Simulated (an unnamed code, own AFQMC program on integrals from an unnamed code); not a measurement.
**ZrSi (singlet): AFQMC on the coupled-cluster ladder, def2-SVP**

How near does AFQMC come to the top of the ladder for ZrSi (singlet)?

Method: def2-SVP, frozen cores; program: unnamed code, Gaussian basis, and an in-house AFQMC program on its integrals; all values are calculated.

The runs, in order: PBE (unrestricted); r2SCAN (unrestricted); PBE0 (unrestricted); B3LYP (unrestricted); wB97M-V (unrestricted); B2PLYP (unrestricted); CCSD(T) on RHF; CCSDT(Q) on RHF; Phaseless AFQMC, single-determinant trial on RHF; Free-projection AFQMC, CISD trial on RHF; Phaseless AFQMC, first-order trial on RHF; UHF; CCSD(T) on UHF; CCSDT(Q) on UHF; Phaseless AFQMC, CISD trial on UHF; Phaseless AFQMC, single-determinant trial on UHF; Free-projection AFQMC, CISD trial on UHF.

2 further runs of the same task are left out: 2 that didn't finish.

### 1 The system

The geometry is a PBE0/def2-TZVP stationary point (not a proven minimum). No spin-orbit coupling is included. Elements past krypton take def2 core potentials.

2 atoms, charge 0, spin multiplicity 1.

Atoms are counted from 1 here; the program's logs count them from 0.

Bond lengths: Zr1–Si2 2.309 Å.

### 2 PBE (unrestricted)

The input, in.yaml:

```yaml
crystal:
  periodic: [false, false, false]
  atoms:
    - {symbol: Zr, position_ang: [0.000000, 0.000000, 0.000000]}
    - {symbol: Si, position_ang: [0.000000, 0.000000, 2.308942]}
basis:
  gaussian: {orbitals: def2-SVP}
magnetization: {spin_polarized: true, initial_magnetization: 0}
hamiltonian: {xc: {name: PBE}}
output: {orbitals: {seedname: orbitals}}
```

The run is started by

```console
$ dft run in.yaml --threads 1 --pin off --events-out ev --progress --plain --max-ram 1843MiB
```

Standard output:

```text
Functional definition: PBE
  name "PBE"
  cite "Perdew, Burke & Ernzerhof, Phys. Rev. Lett. 77, 3865 (1996) doi:10.1103/PhysRevLett.77.3865"
  parent pbe
  parameter kappa = 0.804
  parameter beta = 0.06672455060314922
  exchange = pbe_x(kappa = kappa, mu = beta*pi^2/3)
  correlation = pbe_c(beta = beta)
474 factors; their error is unknown
mean field evaluation 1: about -9141.4106 eV, gradient 2.4e1 eV
mean field evaluation 2: about -9092.9851 eV, gradient 6.2e1 eV
mean field evaluation 4: about -9125.3428 eV, gradient 4.7e1 eV
mean field evaluation 8: about -9146.5799 eV, gradient 8.6e-1 eV
mean field evaluation 16: about -9146.5646 eV, gradient 6.1e-1 eV
mean field evaluation 32: about -9146.5767 eV, gradient 1.6e-2 eV
mean field evaluation 64: about -9146.5545 eV, gradient 2.2e-3 eV
mean field evaluation 96: about -9146.5015 eV, gradient 1.1e0 eV
mean field evaluation 128: about -9146.5752 eV, gradient 4.1e-4 eV
mean field evaluation 160: about -9146.3239 eV, gradient 9.7e-6 eV
mean field evaluation 192: about -9146.4908 eV, gradient 2.8e0 eV
mean field evaluation 224: about -9146.4482 eV, gradient 7.4e-1 eV
mean field evaluation 256: about -9146.2396 eV, gradient 8.1e-1 eV
mean field -9146.57683672 eV, -336.1304989771 hartree, gradient 9.2e-6 eV, S^2 0.457307; 21 other end points of the search recorded, 0 dependent functions left out
reference -9146.57686942 eV, -336.1305001787 hartree; 13, 13 occupied and 36, 36 virtual orbitals, 474 factors
Total energy: -9146.57686942 eV, -336.1305001787 hartree
```

Run time: 41 s. Hardware: 1 thread of Arm Neoverse V1, shared host.

From the report: ⟨S²⟩ of the determinant 0.457 (pure singlet: 0.00).

### 3 r2SCAN (unrestricted)

in.yaml: that of step 2 with these lines changed.

```diff
@@ -8,3 +8,2 @@
 magnetization: {spin_polarized: true, initial_magnetization: 0}
-hamiltonian: {xc: {name: PBE}}
-output: {orbitals: {seedname: orbitals}}
+hamiltonian: {xc: {name: r2SCAN}}
```

The command is unchanged.

Standard output (excerpt; [...] marks lines left out):

```text
Functional definition: r2SCAN
  name "r2SCAN"
  cite "Furness, Kaplan, Ning, Perdew & Sun, J. Phys. Chem. Lett. 11, 8208 (2020) doi:10.1021/acs.jpclett.0c02405"
  cite "Furness, Kaplan, Ning, Perdew & Sun, J. Phys. Chem. Lett. 11, 9248 (2020) doi:10.1021/acs.jpclett.0c03077"
  parent r2scan
[...]
474 factors; their error is unknown
[...]
mean field -9149.84030995 eV, -336.2504294061 hartree, gradient 4.9e-6 eV, S^2 0.879266; 32 other end points of the search recorded, 0 dependent functions left out
reference -9149.84033874 eV, -336.2504304642 hartree; 13, 13 occupied and 36, 36 virtual orbitals, 474 factors
Total energy: -9149.84033874 eV, -336.2504304642 hartree
```

It took 3 min on 1 thread of Arm Neoverse V1, shared host.

From the report: ⟨S²⟩ of the determinant 0.879 (pure singlet: 0.00). The determinant is far from a pure spin state, so its energy mixes those of several spin states (harmless only where they are near-degenerate, as at dissociation).

### 4 PBE0 (unrestricted)

in.yaml: that of step 3 with these lines changed.

```diff
@@ -8,2 +8,3 @@
 magnetization: {spin_polarized: true, initial_magnetization: 0}
-hamiltonian: {xc: {name: r2SCAN}}
+hamiltonian: {xc: {name: PBE0}}
+output: {orbitals: {seedname: orbitals}}
```

The command is unchanged.

Standard output (excerpt; [...] marks lines left out):

```text
Functional definition: PBE0
  name "PBE0"
  cite "Adamo & Barone, J. Chem. Phys. 110, 6158 (1999) doi:10.1063/1.478522"
  cite "Perdew, Burke & Ernzerhof, Phys. Rev. Lett. 77, 3865 (1996) doi:10.1103/PhysRevLett.77.3865"
  parent pbe
[...]
496 factors; integrals over basis functions are off by at most 8.3e-4 eV
[...]
mean field -9146.31733868 eV, -336.1209626000 hartree, gradient 2.3e-6 eV, S^2 0.692004; 11 other end points of the search recorded, 0 dependent functions left out
reference -9146.31736347 eV, -336.1209635111 hartree; 13, 13 occupied and 36, 36 virtual orbitals, 496 factors
Total energy: -9146.31736347 eV, -336.1209635111 hartree
```

Run time: 26 s. Hardware: 1 thread of Arm Neoverse V1, shared host.

From the report: ⟨S²⟩ of the determinant 0.692 (pure singlet: 0.00). The determinant is far from a pure spin state, so its energy mixes those of several spin states (harmless only where they are near-degenerate, as at dissociation).

### 5 B3LYP (unrestricted)

in.yaml: that of step 4 with these lines changed.

```diff
@@ -8,3 +8,2 @@
 magnetization: {spin_polarized: true, initial_magnetization: 0}
-hamiltonian: {xc: {name: PBE0}}
-output: {orbitals: {seedname: orbitals}}
+hamiltonian: {xc: {name: B3LYP}}
```

Launched as before.

Standard output (excerpt; [...] marks lines left out):

```text
Functional definition: B3LYP
  name "B3LYP"
  cite "Stephens, Devlin, Chabalowski & Frisch, J. Phys. Chem. 98, 11623 (1994) doi:10.1021/j100096a001"
  cite "Becke, Phys. Rev. A 38, 3098 (1988) doi:10.1103/PhysRevA.38.3098"
  cite "Lee, Yang & Parr, Phys. Rev. B 37, 785 (1988) doi:10.1103/PhysRevB.37.785"
  cite "Vosko, Wilk & Nusair, Can. J. Phys. 58, 1200 (1980) doi:10.1139/p80-159"
[...]
496 factors; integrals over basis functions are off by at most 8.3e-4 eV
[...]
mean field -9150.93272026 eV, -336.2905747444 hartree, gradient 4.5e-6 eV, S^2 0.476389; 10 other end points of the search recorded, 0 dependent functions left out
reference -9150.93289627 eV, -336.2905812129 hartree; 13, 13 occupied and 36, 36 virtual orbitals, 496 factors
Total energy: -9150.93289627 eV, -336.2905812129 hartree
```

Wall time 27 s (1 thread of Arm Neoverse V1, shared host).

From the report: ⟨S²⟩ of the determinant 0.476 (pure singlet: 0.00).

### 6 wB97M-V (unrestricted)

in.yaml: that of step 5 with these lines changed.

```diff
@@ -8,2 +8,3 @@
 magnetization: {spin_polarized: true, initial_magnetization: 0}
-hamiltonian: {xc: {name: B3LYP}}
+hamiltonian: {xc: {name: wB97M-V}}
+output: {orbitals: {seedname: orbitals}}
```

Launched as before.

Standard output (excerpt; [...] marks lines left out):

```text
Functional definition: wB97M-V
  name "wB97M-V"
  cite "Mardirossian & Head-Gordon, J. Chem. Phys. 144, 214110 (2016) doi:10.1063/1.4952647"
  cite "Becke, J. Chem. Phys. 107, 8554 (1997) doi:10.1063/1.475007"
  cite "Vydrov & Van Voorhis, J. Chem. Phys. 133, 244103 (2010) doi:10.1063/1.3521275"
  # Of w^i u^j: cxij and so on, Table III.
[...]
  gx(w, u) = 1 - cx + cx01*u + cx10*w
  gss(w, u) = css00 + css04*u^4 + css10*w + css20*w^2 + css43*w^4*u^3
  gos(w, u) = cos00 + cos10*w + (cos20 + cos21*u)*w^2 + (cos60 + cos61*u)*w^6
[...]
      + integral(e_c_pw_mod_opposite_spin*gos(b97_w_opposite, b97_u_opposite)) + vv10(b, c)
496 factors; integrals over basis functions are off by at most 8.3e-4 eV
160 factors; integrals over basis functions are off by at most 6.1e-5 eV
[...]
mean field -9146.82175136 eV, -336.1394994241 hartree, gradient 6.6e-6 eV, S^2 0.195562; 4 other end points of the search recorded, 0 dependent functions left out
reference -9146.82178691 eV, -336.1395007303 hartree; 13, 13 occupied and 36, 36 virtual orbitals, 496 factors
Total energy: -9146.82178691 eV, -336.1395007303 hartree
```

It took 41 s on 1 thread of Arm Neoverse V1, shared host; peak memory 0.28 GiB.

From the report: ⟨S²⟩ of the determinant 0.196 (pure singlet: 0.00).

### 7 B2PLYP (unrestricted)

in.yaml: that of step 6 with these lines changed.

```diff
@@ -8,3 +8,3 @@
 magnetization: {spin_polarized: true, initial_magnetization: 0}
-hamiltonian: {xc: {name: wB97M-V}}
-output: {orbitals: {seedname: orbitals}}
+hamiltonian: {xc: {name: B2PLYP}}
+correlation: {electrons: outside_noble_gas}
```

Launched as before.

Standard output (excerpt; [...] marks lines left out):

```text
Functional definition: B2PLYP
  name "B2PLYP"
  cite "Grimme, J. Chem. Phys. 124, 034108 (2006) doi:10.1063/1.2148954"
  cite "Becke, Phys. Rev. A 38, 3098 (1988) doi:10.1103/PhysRevA.38.3098"
  cite "Lee, Yang & Parr, Phys. Rev. B 37, 785 (1988) doi:10.1103/PhysRevB.37.785"
[...]
496 factors; integrals over basis functions are off by at most 8.3e-4 eV
[...]
mean field -9140.49522764 eV, -335.9070039656 hartree, gradient 2.5e-6 eV, S^2 1.411300; 21 other end points of the search recorded, 0 dependent functions left out
9 core orbitals not correlated: weight in the atoms' cores, before any rotation towards them, 0.997 or more for the frozen orbitals, at most 0.002 for the correlated occupied ones
reference -9140.49533844 eV, -335.9070080375 hartree; 4, 4 occupied and 36, 36 virtual orbitals, 496 factors
second order -5.43661192 eV of doubles, -0.00000000 eV of singles
Total energy: -9141.96322366 eV, -335.9609518243 hartree
```

It took 47 s on 1 thread of Arm Neoverse V1, shared host.

From the report: ⟨S²⟩ of the determinant 1.411 (pure singlet: 0.00). The determinant is far from a pure spin state, so its energy mixes those of several spin states (harmless only where they are near-degenerate, as at dissociation).

### 8 CCSD(T) on RHF

The input, in.yaml:

```yaml
crystal:
  periodic: [false, false, false]
  atoms:
    - {symbol: Zr, position_ang: [0.000000, 0.000000, 0.000000]}
    - {symbol: Si, position_ang: [0.000000, 0.000000, 2.308942]}
basis:
  gaussian: {orbitals: def2-SVP}
magnetization: {spin_polarized: false}
correlation: {method: ccsd_t, electrons: outside_noble_gas, hamiltonian_folder: ham}
```

The command is unchanged.

Standard output (excerpt; [...] marks lines left out):

```text
Functional definition: HF
  name "HF"
  cite "Fock, Z. Phys. 61, 126 (1930) doi:10.1007/BF01340294"
  parent pbe
[...]
496 factors; integrals over basis functions are off by at most 8.3e-4 eV
[...]
mean field -9119.93826081 eV, -335.1515493684 hartree, gradient 3.0e-6 eV, S^2 0.000000; 16 other end points of the search recorded, 0 dependent functions left out; unrestricted orbitals would lower it
[...]
determinant -9119.93826081 eV, -335.1515493684 hartree, with singles and doubles -9125.57697309 eV, -335.3587682228 hartree
determinant -9119.39087740 eV, -335.1314333995 hartree, with singles and doubles -9124.36546719 eV, -335.3142462024 hartree
determinant -9118.46628857 eV, -335.0974553864 hartree, with singles and doubles -9124.04414541 eV, -335.3024378447 hartree
determinant -9117.79218306 eV, -335.0726824658 hartree, with singles and doubles -9122.52073488 eV, -335.2464535402 hartree
determinant -9117.45752636 eV, -335.0603840591 hartree, with singles and doubles -9122.33491694 eV, -335.2396248570 hartree
determinant -9117.22811945 eV, -335.0519535105 hartree, with singles and doubles -9122.20582892 eV, -335.2348809595 hartree
determinant -9115.76289636 eV, -334.9981075551 hartree, with singles and doubles -9120.24506569 eV, -335.1628242401 hartree
[...]
unrestricted determinant -9121.55251066 eV, -335.2108719563 hartree, S^2 2.3772
9 core orbitals not correlated: weight in the atoms' cores, before any rotation towards them, 0.998 or more for the frozen orbitals, at most 0.001 for the correlated occupied ones
reference -9119.93826081 eV, -335.1515493684 hartree; 4, 4 occupied and 36, 36 virtual orbitals, 496 factors
second order -5.66396886 eV of doubles, -0.00000000 eV of singles
cycle   1  -5.63496336 eV  change    3.7e-3 eV  update   2.7e-3
[...]
cycle  10  -5.63519683 eV  change    4.0e-6 eV  update   6.3e-6
perturbative correction -0.51299147 eV, -0.0188520887 hartree
Total energy: -9126.08644910 eV, -335.3774911209 hartree
```

Wall time 11 s (1 thread of Arm Neoverse V1, shared host).

From the report: correlation -6.1482 eV; T1 0.043; largest double amplitude 0.18.

This run also writes the integrals to the folder ham.

### 9 CCSDT(Q) on RHF

in.yaml: that of step 8 with these lines changed.

```diff
@@ -8,2 +8,2 @@
 magnetization: {spin_polarized: false}
-correlation: {method: ccsd_t, electrons: outside_noble_gas, hamiltonian_folder: ham}
+correlation: {method: ccsdt_q, electrons: outside_noble_gas}
```

Launched as before.

Standard output (excerpt; [...] marks lines left out):

```text
Functional definition: HF
  name "HF"
  cite "Fock, Z. Phys. 61, 126 (1930) doi:10.1007/BF01340294"
  parent pbe
[...]
800 factors; integrals over basis functions are off by at most 1.9e-7 eV
[...]
mean field -9119.93827177 eV, -335.1515497715 hartree, gradient 2.6e-6 eV, S^2 0.000000; 16 other end points of the search recorded, 0 dependent functions left out; unrestricted orbitals would lower it
[...]
determinant -9119.93827177 eV, -335.1515497715 hartree, with singles and doubles -9125.57698022 eV, -335.3587684847 hartree
determinant -9119.39088213 eV, -335.1314335733 hartree, with singles and doubles -9124.36547701 eV, -335.3142465631 hartree
determinant -9118.46629866 eV, -335.0974557572 hartree, with singles and doubles -9124.04415181 eV, -335.3024380798 hartree
determinant -9117.79219547 eV, -335.0726829219 hartree, with singles and doubles -9122.52074797 eV, -335.2464540211 hartree
determinant -9117.45753799 eV, -335.0603844865 hartree, with singles and doubles -9122.33492903 eV, -335.2396253012 hartree
determinant -9117.22814114 eV, -335.0519543076 hartree, with singles and doubles -9122.20584836 eV, -335.2348816740 hartree
determinant -9115.76290416 eV, -334.9981078418 hartree, with singles and doubles -9120.24507468 eV, -335.1628245704 hartree
[...]
unrestricted determinant -9121.55252130 eV, -335.2108723476 hartree, S^2 2.3773
9 core orbitals not correlated: weight in the atoms' cores, before any rotation towards them, 0.998 or more for the frozen orbitals, at most 0.001 for the correlated occupied ones
reference -9119.93827177 eV, -335.1515497715 hartree; 4, 4 occupied and 36, 36 virtual orbitals, 800 factors
second order -5.66397506 eV of doubles, -0.00000000 eV of singles
cycle   1  -5.06512642 eV  change    6.0e-1 eV  update   2.0e-1
[...]
cycle  29  -6.17952238 eV  change    7.3e-7 eV  update   6.2e-7
perturbative correction -0.10664036 eV, -0.0039189610 hartree
Total energy: -9126.22443451 eV, -335.3825619912 hartree
```

Wall time 19 s (1 thread of Arm Neoverse V1, shared host).

From the report: correlation -6.2862 eV; T1 0.038; largest double amplitude 0.26.

### 10 Phaseless AFQMC, single-determinant trial on RHF

It reads the integrals that the CCSD(T) run on this determinant wrote.

The run is started by

```console
$ afqmc ham --method phaseless --trial hf --walkers 120 --populations 1 --least-time 40 --time-step 0.005 --steps-per-block 20 --equilibration-blocks 160 --max-blocks 600 --target-error 0.00102 --factor-cut 1e-05 --seed 346 --taylor-order 6
```

Standard output:

```text
orbitals 40  electrons 4 4  factors 323 of 496
reference energy -335.15154937 Eh
CCSD correlation -0.20708989 Eh in 17 cycles, weight of the determinant in the CISD state 0.7852
energy of the start -335.151549 Eh
 block  time / (1/Eh)  mean weight  energy / Eh
     1     0.100  0.9993  -335.176494
     2     0.200  1.0008  -335.197955
     3     0.300  1.0015  -335.216127
     4     0.400  1.0012  -335.235278
     5     0.500  1.0007  -335.244303
     6     0.600  1.0009  -335.250361
     7     0.700  1.0006  -335.258773
     8     0.800  1.0000  -335.258896
     9     0.900  1.0003  -335.269394
    10     1.000  0.9992  -335.281189
    20     2.000  0.9998  -335.358432
    39     3.900  1.0003  -335.353990
    58     5.800  1.0004  -335.356499
    77     7.700  1.0006  -335.339363
    96     9.600  1.0000  -335.345011
   115    11.500  1.0000  -335.373410
   134    13.400  1.0007  -335.371593
   153    15.300  0.9986  -335.351533
   172    17.200  1.0006  -335.360970
   191    19.100  1.0013  -335.414329
   210    21.000  0.9992  -335.375998
   229    22.900  0.9999  -335.337243
   248    24.800  0.9996  -335.344355
   267    26.700  1.0014  -335.321893
   286    28.600  0.9983  -335.337112
   305    30.500  0.9984  -335.361405
   324    32.400  1.0003  -335.379659
   343    34.300  1.0006  -335.336831
   362    36.200  0.9988  -335.354219
   381    38.100  1.0005  -335.379555
   400    40.000  0.9989  -335.309100
   419    41.900  1.0002  -335.458553
   438    43.800  0.9995  -335.356537
   457    45.700  1.0015  -335.347342
   476    47.600  1.0003  -335.352194
   495    49.500  1.0017  -335.450324
   514    51.400  0.9991  -335.321795
   533    53.300  1.0008  -335.398789
   552    55.200  1.0002  -335.394676
   571    57.100  0.9993  -335.375774
   590    59.000  1.0005  -335.423712
   609    60.900  0.9997  -335.385026
   628    62.800  0.9998  -335.374586
   647    64.700  1.0010  -335.379211
   666    66.600  0.9997  -335.378291
   685    68.500  0.9996  -335.342135
   704    70.400  0.9997  -335.379009
   723    72.300  1.0000  -335.339873
   742    74.200  0.9991  -335.364834
blocks merged  error / Eh  count
     1  0.001190  600
     2  0.001576  300
     4  0.002100  150
     8  0.002758  75
    16  0.003216  37
    32  0.004034  18
    64  0.004290  9
energy -335.364447 +/- 0.004034 Eh
```

Energy -9125.7315 ± 0.1098 eV. The run doesn't count as converged. Caveats: constraint bias not in the error; error not settled; error above the target.

### 11 Free-projection AFQMC, CISD trial on RHF

It reads the integrals that the CCSD(T) run on this determinant wrote.

The run is started by

```console
$ afqmc ham --method free --trial cisd --walkers 60 --time-step 0.03 --max-blocks 80 --target-error 0.00034 --factor-cut 1e-05 --seed 8071 --times 0,0.3,0.6,1.2,1.8,2.4,3.6,4.8,6 --taylor-order 8
```

Standard output:

```text
orbitals 40  electrons 4 4  factors 323 of 496
reference energy -335.15154937 Eh
CCSD correlation -0.20708989 Eh in 17 cycles, weight of the determinant in the CISD state 0.7852
repeat  energy at the last time / Eh  error
    10  -335.378703  0.005266
    20  -335.377277  0.003396
    30  -335.378331  0.003313
    40  -335.378988  0.003090
    50  -335.378185  0.002476
    60  -335.378322  0.002235
    70  -335.380087  0.002176
    80  -335.379223  0.001975
time / (1/Eh)  energy / Eh  error  mean overlap
  0.00  -335.359216  0.000750  1.2698
  0.30  -335.366526  0.000774  1.2676
  0.60  -335.370478  0.000784  1.2719
  1.20  -335.374609  0.000807  1.2858
  1.80  -335.376684  0.000844  1.2944
  2.40  -335.378073  0.000902  1.3005
  3.60  -335.378711  0.001107  1.3433
  4.80  -335.380146  0.001684  1.3414
  6.00  -335.379223  0.001975  1.4165
energy -335.379223 +/- 0.001975 Eh
```

Energy -9126.1336 ± 0.0537 eV. The run doesn't count as converged. Caveats: remainder of the start not in the error; error above the target.

### 12 Phaseless AFQMC, first-order trial on RHF (settings varied)

It reads the integrals that the CCSD(T) run on this determinant wrote.

The run is started by

```console
$ afqmc ham --method phaseless --trial mp1 --walkers 2 --populations 1 --least-time 40 --time-step 0.01 --steps-per-block 10 --equilibration-blocks 60 --max-blocks 200 --target-error 0.00068 --factor-cut 1e-05 --seed 3263 --taylor-order 6
```

Standard output:

```text
orbitals 40  electrons 4 4  factors 323 of 496
reference energy -335.15154937 Eh
CCSD correlation -0.20708989 Eh in 17 cycles, weight of the determinant in the CISD state 0.7852
energy of the start -335.359696 Eh
 block  time / (1/Eh)  mean weight  energy / Eh
     1     0.100  0.9998  -335.359765
     2     0.200  0.9933  -335.359913
     3     0.300  1.0140  -335.355797
     4     0.400  0.9950  -335.348809
     5     0.500  1.0052  -335.355553
     6     0.600  1.0011  -335.358599
     7     0.700  1.0055  -335.358590
     8     0.800  1.0029  -335.361113
     9     0.900  0.9939  -335.352241
    10     1.000  0.9985  -335.367186
    13     1.300  0.9991  -335.365385
    19     1.900  0.9988  -335.360657
    25     2.500  1.0036  -335.354251
    31     3.100  1.0025  -335.378492
    37     3.700  0.9944  -335.365151
    43     4.300  0.9991  -335.344784
    49     4.900  1.0070  -335.343118
    55     5.500  1.0073  -335.352810
    61     6.100  0.9880  -335.314541
    67     6.700  0.9922  -335.380994
    73     7.300  1.0024  -335.347569
    79     7.900  0.9744  -335.341902
    85     8.500  0.9991  -335.424541
    91     9.100  0.9976  -335.305680
    97     9.700  1.0034  -335.339269
   103    10.300  1.0015  -335.328207
   109    10.900  0.9989  -335.324627
   115    11.500  1.0108  -335.352592
   121    12.100  1.0149  -335.343479
   127    12.700  0.9604  -335.342657
   133    13.300  0.9814  -335.359986
   139    13.900  0.9929  -335.403824
   145    14.500  0.9877  -335.374873
   151    15.100  0.9480  -335.363207
   157    15.700  1.0610  -335.325642
   163    16.300  1.0050  -335.351625
   169    16.900  1.0092  -335.343508
   175    17.500  1.0079  -335.335006
   181    18.100  1.0148  -335.380601
   187    18.700  1.0215  -335.355798
   193    19.300  1.0160  -335.364648
   199    19.900  1.0156  -335.349119
   205    20.500  0.9824  -335.371583
   211    21.100  0.9948  -335.391686
   217    21.700  1.0196  -335.372702
   223    22.300  1.0129  -335.353016
   229    22.900  0.9892  -335.363492
   235    23.500  0.9865  -335.429388
   241    24.100  1.0163  -335.384886
   247    24.700  1.0103  -335.354001
   253    25.300  0.9892  -335.355923
   259    25.900  0.9906  -335.328942
blocks merged  error / Eh  count
     1  0.005724  200
     2  0.006881  100
     4  0.008854  50
     8  0.010530  25
    16  0.011606  12
energy -335.355754 +/- 0.010530 Eh
```

Energy -9125.4950 ± 0.2865 eV. The run doesn't count as converged. Caveats: constraint bias not in the error; error not settled; error above the target.

(Part 1 of 2 ends here.)
